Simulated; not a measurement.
# CH8O2Si2: one molecule under many settings, part 2 of 2

Gaussian basis; the settings change from run to run.

**7. wB97X/def2-TZVPP**

Options: high accuracy.

Contents of in.yaml:

```yaml
crystal:
  periodic: [false, false, false]
  atoms:
    - {symbol: C, position_ang: [-1.561727, 0.837142, 0.349494]}
    - {symbol: Si, position_ang: [0.227209, 0.363195, 0.191500]}
    - {symbol: O, position_ang: [0.793613, 0.372044, 1.743661]}
    - {symbol: O, position_ang: [1.065160, 1.413241, -0.768198]}
    - {symbol: Si, position_ang: [0.583955, -1.720290, -0.829146]}
    - {symbol: H, position_ang: [-1.657793, 1.814781, 0.831402]}
    - {symbol: H, position_ang: [-2.101479, 0.110399, 0.961055]}
    - {symbol: H, position_ang: [-2.041627, 0.887781, -0.630422]}
    - {symbol: H, position_ang: [1.709517, 0.121367, 1.874723]}
    - {symbol: H, position_ang: [1.004651, 2.348537, -0.562878]}
    - {symbol: H, position_ang: [0.161639, -1.712331, -2.256413]}
    - {symbol: H, position_ang: [-0.189012, -2.780047, -0.122349]}
    - {symbol: H, position_ang: [2.026394, -2.090621, -0.767528]}
basis:
  gaussian: {orbitals: def2-TZVPP}
hamiltonian: {xc: {name: wB97X}}
accuracy: high
output: {forces: true}
```

Command:

```bash
$ dft run in.yaml --threads 4 --pin off --events-out ev --progress --plain --max-ram 10444MiB
```

What it wrote, shortened:

```text
Functional definition: wB97X
  name "wB97X"
  cite "Chai & Head-Gordon, J. Chem. Phys. 128, 084106 (2008) doi:10.1063/1.2834918"
  cite "Becke, J. Chem. Phys. 107, 8554 (1997) doi:10.1063/1.475007"
[...]
  # The coefficients of nought are those of the uniform gas.
[...]
      + exact_x_lr(omega)
[...]
      + integral(e_c_pw_opposite_spin*poly(b97_u_opposite, 1, cos1, cos2, cos3, cos4))
5098 factors; integrals over basis functions are off by at most 1.9e-8 eV
602 factors; integrals over basis functions are off by at most 2.5e-9 eV
[...]
mean field -21021.17645576 eV, -772.5139860839 hartree, gradient 1.2e-8 eV, S^2 0.000000; 0 other end points of the search recorded, 0 dependent functions left out
[...]
reference -21021.17645156 eV, -772.5139859298 hartree; 29, 29 occupied and 260, 260 virtual orbitals, 5098 factors
Total energy: -21021.17645156 eV, -772.5139859298 hartree
[...]
Atom 3 at     1.065160     1.413241    -0.768198 Å, force    -0.010329     0.236404     0.049503 eV/Å
Atom 4 at     0.583955    -1.720290    -0.829146 Å, force     0.009690    -0.056789    -0.016687 eV/Å
Atom 5 at    -1.657793     1.814781     0.831402 Å, force    -0.004828    -0.060593    -0.029826 eV/Å
Atom 6 at    -2.101479     0.110399     0.961055 Å, force     0.025278     0.042021    -0.032266 eV/Å
Atom 7 at    -2.041627     0.887781    -0.630422 Å, force     0.010741     0.001464     0.051772 eV/Å
Atom 8 at     1.709517     0.121367     1.874723 Å, force    -0.155977     0.048762     0.025658 eV/Å
Atom 9 at     1.004651     2.348537    -0.562878 Å, force     0.038671    -0.155582    -0.070346 eV/Å
Atom 10 at     0.161639    -1.712331    -2.256413 Å, force     0.023665     0.005541     0.084147 eV/Å
Atom 11 at    -0.189012    -2.780047    -0.122349 Å, force     0.041825     0.057254    -0.040971 eV/Å
Atom 12 at     2.026394    -2.090621    -0.767528 Å, force    -0.083298     0.027280    -0.001041 eV/Å
Dipole moment:     0.004273     0.247810     0.097167 e Å
```

Run time: 36 s. Hardware: 4 threads of Intel Xeon Platinum 8488C, shared host; peak memory 3.1 GiB.

Largest force 0.242 eV/Å, dipole 1.28 D.

**8. wB97X/def2-SVP**

Options: atoms shaken by 0.08 Å.

Contents of in.yaml:

```yaml
crystal:
  periodic: [false, false, false]
  atoms:
    - {symbol: C, position_ang: [-1.505423, 0.804931, 0.375005]}
    - {symbol: Si, position_ang: [0.232102, 0.387147, 0.082632]}
    - {symbol: O, position_ang: [0.703442, 0.372679, 1.772289]}
    - {symbol: O, position_ang: [1.159840, 1.171151, -0.715241]}
    - {symbol: Si, position_ang: [0.519891, -1.694969, -0.786535]}
    - {symbol: H, position_ang: [-1.582350, 1.940219, 0.929179]}
    - {symbol: H, position_ang: [-2.131421, 0.090600, 0.789050]}
    - {symbol: H, position_ang: [-2.157787, 1.054759, -0.619546]}
    - {symbol: H, position_ang: [1.782666, 0.054673, 1.869562]}
    - {symbol: H, position_ang: [1.057777, 2.364934, -0.528385]}
    - {symbol: H, position_ang: [0.135308, -1.869372, -2.170279]}
    - {symbol: H, position_ang: [-0.123752, -2.625060, -0.132004]}
    - {symbol: H, position_ang: [2.104842, -2.126456, -0.772567]}
basis:
  gaussian: {orbitals: def2-SVP}
hamiltonian: {xc: {name: wB97X}}
output: {forces: true}
```

The command is unchanged.

What it wrote, shortened:

```text
Functional definition: wB97X
  name "wB97X"
  cite "Chai & Head-Gordon, J. Chem. Phys. 128, 084106 (2008) doi:10.1063/1.2834918"
  cite "Becke, J. Chem. Phys. 107, 8554 (1997) doi:10.1063/1.475007"
[...]
  # The coefficients of nought are those of the uniform gas.
[...]
      + exact_x_lr(omega)
[...]
      + integral(e_c_pw_opposite_spin*poly(b97_u_opposite, 1, cos1, cos2, cos3, cos4))
1149 factors; integrals over basis functions are off by at most 1.6e-3 eV
377 factors; integrals over basis functions are off by at most 9.1e-6 eV
[...]
mean field -21004.61806046 eV, -771.9054762806 hartree, gradient 5.9e-5 eV, S^2 0.000000; 0 other end points of the search recorded, 0 dependent functions left out
[...]
reference -21004.61802657 eV, -771.9054750348 hartree; 29, 29 occupied and 89, 89 virtual orbitals, 1149 factors
Total energy: -21004.61802657 eV, -771.9054750348 hartree
[...]
Atom 3 at     1.159840     1.171151    -0.715241 Å, force     6.166876    12.843293    -5.496008 eV/Å
Atom 4 at     0.519891    -1.694969    -0.786535 Å, force     4.555202     1.908618    -2.024170 eV/Å
Atom 5 at    -1.582350     1.940219     0.929179 Å, force     0.157942    -3.365637    -1.008988 eV/Å
Atom 6 at    -2.131421     0.090600     0.789050 Å, force    -1.131355    -1.732386     1.811058 eV/Å
Atom 7 at    -2.157787     1.054759    -0.619546 Å, force     1.778301    -0.549544     1.764227 eV/Å
Atom 8 at     1.782666     0.054673     1.869562 Å, force    -4.933607     1.435029    -0.450840 eV/Å
Atom 9 at     1.057777     2.364934    -0.528385 Å, force     0.738675    -5.741477    -0.991629 eV/Å
Atom 10 at     0.135308    -1.869372    -2.170279 Å, force    -0.310516     0.120972    -1.020812 eV/Å
Atom 11 at    -0.123752    -2.625060    -0.132004 Å, force    -2.507705    -3.622179     2.715448 eV/Å
Atom 12 at     2.104842    -2.126456    -0.772567 Å, force    -1.743160     0.591259     0.100456 eV/Å
Dipole moment:    -0.029252     0.579871    -0.108163 e Å
```

Wall time 3.6 s (4 threads of Intel Xeon Platinum 8488C, shared host).

Largest force 15.270 eV/Å, dipole 2.84 D.

**9. PBE/aug-cc-pVTZ**

Set apart from the defaults: unrestricted orbitals, D3(BJ) with three-body dispersion.

Contents of in.yaml:

```yaml
crystal:
  periodic: [false, false, false]
  atoms:
    - {symbol: C, position_ang: [-1.561727, 0.837142, 0.349494]}
    - {symbol: Si, position_ang: [0.227209, 0.363195, 0.191500]}
    - {symbol: O, position_ang: [0.793613, 0.372044, 1.743661]}
    - {symbol: O, position_ang: [1.065160, 1.413241, -0.768198]}
    - {symbol: Si, position_ang: [0.583955, -1.720290, -0.829146]}
    - {symbol: H, position_ang: [-1.657793, 1.814781, 0.831402]}
    - {symbol: H, position_ang: [-2.101479, 0.110399, 0.961055]}
    - {symbol: H, position_ang: [-2.041627, 0.887781, -0.630422]}
    - {symbol: H, position_ang: [1.709517, 0.121367, 1.874723]}
    - {symbol: H, position_ang: [1.004651, 2.348537, -0.562878]}
    - {symbol: H, position_ang: [0.161639, -1.712331, -2.256413]}
    - {symbol: H, position_ang: [-0.189012, -2.780047, -0.122349]}
    - {symbol: H, position_ang: [2.026394, -2.090621, -0.767528]}
basis:
  gaussian: {orbitals: aug-cc-pVTZ}
magnetization: {spin_polarized: true, initial_magnetization: 0}
hamiltonian: {xc: {name: PBE}, dispersion: d3bjatm}
output: {forces: true}
```

Launched as before.

What it wrote, shortened:

```text
Functional definition: PBE
  name "PBE"
  cite "Perdew, Burke & Ernzerhof, Phys. Rev. Lett. 77, 3865 (1996) doi:10.1103/PhysRevLett.77.3865"
  parent pbe
[...]
1815 factors; their error is unknown
[...]
mean field -21008.18094085 eV, -772.0364097198 hartree, gradient 1.5e-5 eV, S^2 0.000000; 0 other end points of the search recorded, 0 dependent functions left out
[...]
reference -21008.18102080 eV, -772.0364126579 hartree; 29, 29 occupied and 393, 393 virtual orbitals, 1815 factors
Total energy: -21008.46575284 eV, -772.0468763673 hartree
Atom 0 at    -1.561727     0.837142     0.349494 Å, force    -0.109192     0.006438     0.019978 eV/Å
Atom 1 at     0.227209     0.363195     0.191500 Å, force    -0.394598    -0.455790    -0.261254 eV/Å
Atom 2 at     0.793613     0.372044     1.743661 Å, force    -0.184975     0.122022     0.711910 eV/Å
Atom 3 at     1.065160     1.413241    -0.768198 Å, force     0.448248     0.043068    -0.589296 eV/Å
Atom 4 at     0.583955    -1.720290    -0.829146 Å, force    -0.009509     0.071072     0.021860 eV/Å
Atom 5 at    -1.657793     1.814781     0.831402 Å, force    -0.016325     0.181784     0.089063 eV/Å
Atom 6 at    -2.101479     0.110399     0.961055 Å, force    -0.109685    -0.128542     0.109247 eV/Å
Atom 7 at    -2.041627     0.887781    -0.630422 Å, force    -0.082524     0.006902    -0.171359 eV/Å
Atom 8 at     1.709517     0.121367     1.874723 Å, force     0.453636    -0.129016     0.076436 eV/Å
Atom 9 at     1.004651     2.348537    -0.562878 Å, force    -0.027278     0.476395     0.089977 eV/Å
Atom 10 at     0.161639    -1.712331    -2.256413 Å, force    -0.051888    -0.010314    -0.189494 eV/Å
Atom 11 at    -0.189012    -2.780047    -0.122349 Å, force    -0.098168    -0.132821     0.088266 eV/Å
Atom 12 at     2.026394    -2.090621    -0.767528 Å, force     0.182257    -0.051199     0.004665 eV/Å
Dipole moment:    -0.010772     0.237369     0.098710 e Å
```

Run time: 9.5 s. Hardware: 4 threads of Intel Xeon Platinum 8488C, shared host; peak memory 1.1 GiB.

Largest force 0.746 eV/Å, dipole 1.24 D, ⟨S²⟩ 0.000.

**10. SPW92/ANO-RCC-VTZP**

Set apart from the defaults: charge +1, multiplicity 2, the search for lower states set to full.

Changes to in.yaml since step 9:

```diff
@@ -17,5 +17,6 @@
 basis:
-  gaussian: {orbitals: aug-cc-pVTZ}
-magnetization: {spin_polarized: true, initial_magnetization: 0}
-hamiltonian: {xc: {name: PBE}, dispersion: d3bjatm}
-output: {forces: true}
+  gaussian: {orbitals: ANO-RCC-VTZP}
+total_charge: 1
+magnetization: {spin_polarized: true, initial_magnetization: 1}
+hamiltonian: {xc: {name: SPW92}}
+scf: {lower_state_search: full}
```

The command is unchanged.

What it wrote:

```text
Functional definition: SPW92
  name "SPW92"
  cite "Dirac, Proc. Camb. Phil. Soc. 26, 376 (1930) doi:10.1017/S0305004100016108"
  cite "Slater, Phys. Rev. 81, 385 (1951) doi:10.1103/PhysRev.81.385"
  cite "Perdew & Wang, Phys. Rev. B 45, 13244 (1992) doi:10.1103/PhysRevB.45.13244"
  exchange = slater_x
  correlation = pw_c
1797 factors; their error is unknown
mean field evaluation 1: about -20910.6986 eV, gradient 9.5e1 eV
mean field evaluation 2: about -20428.3386 eV, gradient 2.5e2 eV
mean field evaluation 4: about -20934.5368 eV, gradient 4.3e1 eV
mean field evaluation 8: about -20945.5884 eV, gradient 2.8e0 eV
mean field evaluation 16: about -20945.5708 eV, gradient 4.8e-3 eV
mean field evaluation 32: about -20945.0862 eV, gradient 2.3e0 eV
mean field evaluation 64: about -20907.5482 eV, gradient 5.6e1 eV
mean field -20945.57083541 eV, -769.7355307834 hartree, gradient 9.9e-6 eV, S^2 0.751144; 4 other end points of the search recorded, 0 dependent functions left out
reference -20945.57089851 eV, -769.7355331024 hartree; 29, 28 occupied and 241, 242 virtual orbitals, 1797 factors
Total energy: -20945.57089851 eV, -769.7355331024 hartree
Relativity: scalar
```

It took 10 s on 4 threads of Intel Xeon Platinum 8488C, shared host; peak memory 0.94 GiB.

⟨S²⟩ 0.751.

**11. All runs side by side**

| level | charge | multiplicity | geometry | functions | energy (eV) | time |
| --- | --- | --- | --- | --- | --- | --- |
| revPBE0/aug-cc-pVDZ | 0 | 1 | relaxed | 195 | -21014.575 | 2.2 s |
| RPA/6-31G | 0 | 1 | relaxed | 69 | -20966.196 | 0.25 s |
| PBE0-DH/def2-mTZVP | 0 | 1 | relaxed | 135 | -21007.289 | 4.4 s |
| wPBEh/6-31G | 0 | 1 | relaxed | 69 | -21003.264 | 1.2 s |
| r2SCAN50/def2-TZVPP | 0 | 1 | relaxed | 289 | -21016.899 | 25 s |
| wB97X/def2-TZVPP | 0 | 1 | relaxed | 289 | -21021.176 | 36 s |
| wB97X/def2-SVP | 0 | 1 | shaken | 118 | -21004.618 | 3.6 s |
| PBE/aug-cc-pVTZ | 0 | 1 | relaxed | 422 | -21008.466 | 9.5 s |
| SPW92/ANO-RCC-VTZP | 1 | 2 | relaxed | 270 | -20945.571 | 10 s |

**12. Summary of results**

The summary covers parts 1 to 2.

| quantity | value |
| --- | --- |
| runs | 9 |
| quickest | RPA/6-31G, 0.25 s |
| slowest | wB97X/def2-TZVPP, 36 s |
| spread of total energies, same state and geometry | 55.0 eV |
| dipole, same state and geometry | 1.11 to 1.28 D |

What this shows: wB97X/def2-TZVPP took 144 times as long as RPA/6-31G. The jobs differ in tasks and options as well as level. Total energies at one charge and spin differ by 55 eV between levels, so only differences within one level mean anything. At the PBE0-D4/def2-TZVP geometry and in the same state, the sound runs without point charges leave forces up to 3.22 eV/Å (wPBEh/6-31G), against 15.3 eV/Å where the atoms were moved. At that geometry and state the dipole changes by 16 % between the lowest and highest value.
